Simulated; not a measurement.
# CH₇AlOSi: single points with varied inputs, part 2 of 2

Gaussian basis; the settings change from run to run. Earlier steps stand in the parts before.

**9. PBE-QIDH/aug-cc-pVDZ**

Set apart from the defaults: density fitting with cc-pVTZ-jkfit, a grid of angular degree 47.

Input file in.yaml:

```yaml
crystal:
  periodic: [false, false, false]
  atoms:
    - {symbol: C, position_ang: [0.658438, 1.980611, -0.380575]}
    - {symbol: O, position_ang: [-0.088620, 0.791662, -0.494169]}
    - {symbol: Si, position_ang: [0.220458, -0.519978, 0.465606]}
    - {symbol: Al, position_ang: [-1.348423, -2.320697, -0.117992]}
    - {symbol: H, position_ang: [0.272192, 2.701010, -1.104017]}
    - {symbol: H, position_ang: [1.720375, 1.807703, -0.592870]}
    - {symbol: H, position_ang: [0.571899, 2.413457, 0.623378]}
    - {symbol: H, position_ang: [1.650751, -0.939946, 0.297392]}
    - {symbol: H, position_ang: [0.113207, -0.122519, 1.908177]}
    - {symbol: H, position_ang: [-2.446901, -2.147060, -1.251021]}
    - {symbol: H, position_ang: [-1.257977, -3.701341, 0.666691]}
basis:
  gaussian: {orbitals: aug-cc-pVDZ, fitting: {mean_field: cc-pVTZ-jkfit}, final_grid: {core_spheres: 20, valence_spheres: 16, degree: 47}}
hamiltonian: {xc: {name: PBE-QIDH}}
output: {forces: true}
```

On the command line:

```
dft run in.yaml --threads 2 --pin off --events-out ev --progress --plain --max-ram 4352MiB
```

Output:

```text
Functional definition: PBE-QIDH
  name "PBE-QIDH"
  cite "Brémond, Sancho-García, Pérez-Jiménez & Adamo, J. Chem. Phys. 141, 031101 (2014) doi:10.1063/1.4890314"
  cite "Perdew, Burke & Ernzerhof, Phys. Rev. Lett. 77, 3865 (1996) doi:10.1103/PhysRevLett.77.3865"
  parameter a = 3^(-1/3)
  parameter c = 1/3
  exchange = (1 - a)*pbe_x + a*exact_x
  correlation = (1 - c)*pbe_c + c*(mp2_os + mp2_ss)
610 factors; integrals over basis functions are off by at most 3.5e-1 eV
mean field evaluation 1: about -17648.1188 eV, gradient 3.8e1 eV
mean field evaluation 2: about -17648.1179 eV, gradient 3.8e1 eV
mean field evaluation 4: about -17651.2710 eV, gradient 4.1e0 eV
mean field evaluation 8: about -17651.3095 eV, gradient 3.4e-2 eV
mean field evaluation 16: about -17651.3095 eV, gradient 3.2e-6 eV
mean field -17651.30946689 eV, -648.6736584209 hartree, gradient 3.2e-6 eV, S^2 0.000000; 0 other end points of the search recorded, 0 dependent functions left out
12 core orbitals not correlated: weight in the atoms' cores, before any rotation towards them, 1.000 or more for the frozen orbitals, at most 0.000 for the correlated occupied ones
reference -17651.30949194 eV, -648.6736593416 hartree; 12, 12 occupied and 139, 139 virtual orbitals, 610 factors
second order -16.12861688 eV of doubles, -0.00000000 eV of singles
the calculation of the forces begins
Total energy: -17656.68569757 eV, -648.8712312543 hartree
Atom 0 at     0.658438     1.980611    -0.380575 Å, force     0.064947     0.036204     0.043258 eV/Å
Atom 1 at    -0.088620     0.791662    -0.494169 Å, force    -0.334148     0.877894    -0.762649 eV/Å
Atom 2 at     0.220458    -0.519978     0.465606 Å, force     0.232406    -0.933054     0.694356 eV/Å
Atom 3 at    -1.348423    -2.320697    -0.117992 Å, force    -0.046360    -0.043369    -0.020847 eV/Å
Atom 4 at     0.272192     2.701010    -1.104017 Å, force    -0.038372     0.038533    -0.055887 eV/Å
Atom 5 at     1.720375     1.807703    -0.592870 Å, force     0.080911    -0.029940    -0.023795 eV/Å
Atom 6 at     0.571899     2.413457     0.623378 Å, force    -0.021148     0.023747     0.083381 eV/Å
Atom 7 at     1.650751    -0.939946     0.297392 Å, force     0.061150    -0.006023    -0.019558 eV/Å
Atom 8 at     0.113207    -0.122519     1.908177 Å, force    -0.010165     0.031351     0.054907 eV/Å
Atom 9 at    -2.446901    -2.147060    -1.251021 Å, force     0.005801     0.003208     0.003344 eV/Å
Atom 10 at    -1.257977    -3.701341     0.666691 Å, force     0.004977     0.001450     0.003491 eV/Å
Dipole moment:     0.111517     0.113023     0.049412 e Å
```

Run time: 24 s. Hardware: 2 threads of Arm Neoverse V1, shared host.

Largest force 1.210 eV/Å, dipole 0.80 D.

**10. r2SCAN0/aug-cc-pVDZ**

Options: a point charge of -1.00 e beside it, D3(BJ) dispersion.

Edit in.yaml of step 9 so:

```diff
@@ -15,4 +15,4 @@
 basis:
-  gaussian: {orbitals: aug-cc-pVDZ, fitting: {mean_field: cc-pVTZ-jkfit}, final_grid: {core_spheres: 20, valence_spheres: 16, degree: 47}}
-hamiltonian: {xc: {name: PBE-QIDH}}
+  gaussian: {orbitals: aug-cc-pVDZ, point_charges: [{charge: -1.00, position_ang: [6.276, -0.487, 0.996]}]}
+hamiltonian: {xc: {name: r2SCAN0}, dispersion: d3bj}
 output: {forces: true}
```

Same command.

Output:

```text
Warning: the engine holds no damping parameters fitted to this dispersion correction and functional, so the run takes those fitted to r2scan0 beside the three-body term, which d3bj leaves out (hamiltonian.dispersion, under Limitations)
Functional definition: r2SCAN0
  name "r2SCAN0"
  cite "Bursch, Neugebauer, Ehlert & Grimme, J. Chem. Phys. 156, 134105 (2022) doi:10.1063/5.0086040"
  cite "Furness, Kaplan, Ning, Perdew & Sun, J. Phys. Chem. Lett. 11, 8208 (2020) doi:10.1021/acs.jpclett.0c02405"
  cite "Furness, Kaplan, Ning, Perdew & Sun, J. Phys. Chem. Lett. 11, 9248 (2020) doi:10.1021/acs.jpclett.0c03077"
  parent r2scan
  parameter a = 0.25
  parameter k0 = 0.174
  parameter k1 = 0.065
  parameter a1 = 4.9479
  exchange = (1 - a)*r2scan_x(k0 = k0, k1 = k1, a1 = a1) + a*exact_x
  correlation = r2scan_c
1593 factors; integrals over basis functions are off by at most 8.0e-4 eV
mean field evaluation 1: about -17663.8472 eV, gradient 4.9e1 eV
mean field evaluation 2: about -17656.6269 eV, gradient 7.7e1 eV
mean field evaluation 4: about -17668.8943 eV, gradient 3.6e0 eV
mean field evaluation 8: about -17668.9489 eV, gradient 8.2e-2 eV
mean field evaluation 16: about -17668.9489 eV, gradient 3.0e-5 eV
mean field -17668.94891436 eV, -649.3218961591 hartree, gradient 3.0e-5 eV, S^2 0.000000; 0 other end points of the search recorded, 0 dependent functions left out
the calculation of the forces begins
reference -17668.94893972 eV, -649.3218970910 hartree; 24, 24 occupied and 139, 139 virtual orbitals, 1593 factors
Total energy: -17669.01634047 eV, -649.3243740228 hartree
Atom 0 at     0.658438     1.980611    -0.380575 Å, force     0.187403     0.011571     0.020310 eV/Å
Atom 1 at    -0.088620     0.791662    -0.494169 Å, force    -0.468395     0.834596    -0.717718 eV/Å
Atom 2 at     0.220458    -0.519978     0.465606 Å, force     0.461788    -0.887454     0.598695 eV/Å
Atom 3 at    -1.348423    -2.320697    -0.117992 Å, force     0.171980     0.130935     0.059265 eV/Å
Atom 4 at     0.272192     2.701010    -1.104017 Å, force    -0.056400     0.033337    -0.056040 eV/Å
Atom 5 at     1.720375     1.807703    -0.592870 Å, force     0.026543    -0.021036     0.024025 eV/Å
Atom 6 at     0.571899     2.413457     0.623378 Å, force    -0.007361     0.008032     0.065140 eV/Å
Atom 7 at     1.650751    -0.939946     0.297392 Å, force    -0.047021    -0.043244    -0.016603 eV/Å
Atom 8 at     0.113207    -0.122519     1.908177 Å, force    -0.096233     0.029366     0.085887 eV/Å
Atom 9 at    -2.446901    -2.147060    -1.251021 Å, force    -0.081091    -0.046647    -0.045533 eV/Å
Atom 10 at    -1.257977    -3.701341     0.666691 Å, force    -0.065356    -0.059592    -0.007244 eV/Å
Dipole moment:     0.364589     0.142207     0.085369 e Å
```

Run time: 11 s. Hardware: 2 threads of Arm Neoverse V1, shared host.

Largest force 1.196 eV/Å, dipole 1.92 D.

**11. All runs side by side**

```tsv
level	charge	multiplicity	geometry	functions	energy (eV)	time
PBEsol/6-31G	0	1	relaxed	58	-17617.227	1.1 s
B2PLYP/def2-SVP	0	3	relaxed	99	-17651.640	13 s
PBEsol/aug-cc-pVDZ	0	1	relaxed	163	-17620.815	4.5 s
HSE06/STO-3G	-1	2	relaxed	35	-17443.653	1.8 s
r2SCANh/aug-cc-pVDZ	0	1	shaken	163	-17666.335	11 s
wB97/aug-cc-pVDZ	0	1	relaxed	163	-17671.603	12 s
PBE-QIDH/6-31G	1	2	relaxed	58	-17640.523	11 s
PBE-QIDH/aug-cc-pVDZ	0	1	relaxed	163	-17656.686	24 s
r2SCAN0/aug-cc-pVDZ	0	1	relaxed, point charge	163	-17669.016	11 s
```

**12. Summary of results**

The summary covers parts 1 to 2.

```
                                         quantity                       value
                                             runs                           9
                                         quickest         PBEsol/6-31G, 1.1 s
                                          slowest  PBE-QIDH/aug-cc-pVDZ, 24 s
spread of total energies, same state and geometry                     54.4 eV
                  dipole, same state and geometry              0.75 to 0.81 D
```

**Reading.** Run time spans a factor of 23, from PBEsol/6-31G to PBE-QIDH/aug-cc-pVDZ. The jobs differ in tasks and options as well as level. At the PBE0-D4/def2-TZVP geometry and in the same state, runs without warnings or point charges leave forces up to 1.50 eV/Å (PBEsol/aug-cc-pVDZ), against 15.0 eV/Å where the atoms were moved. At that geometry and state the dipole changes by 7 % between the lowest and highest value.
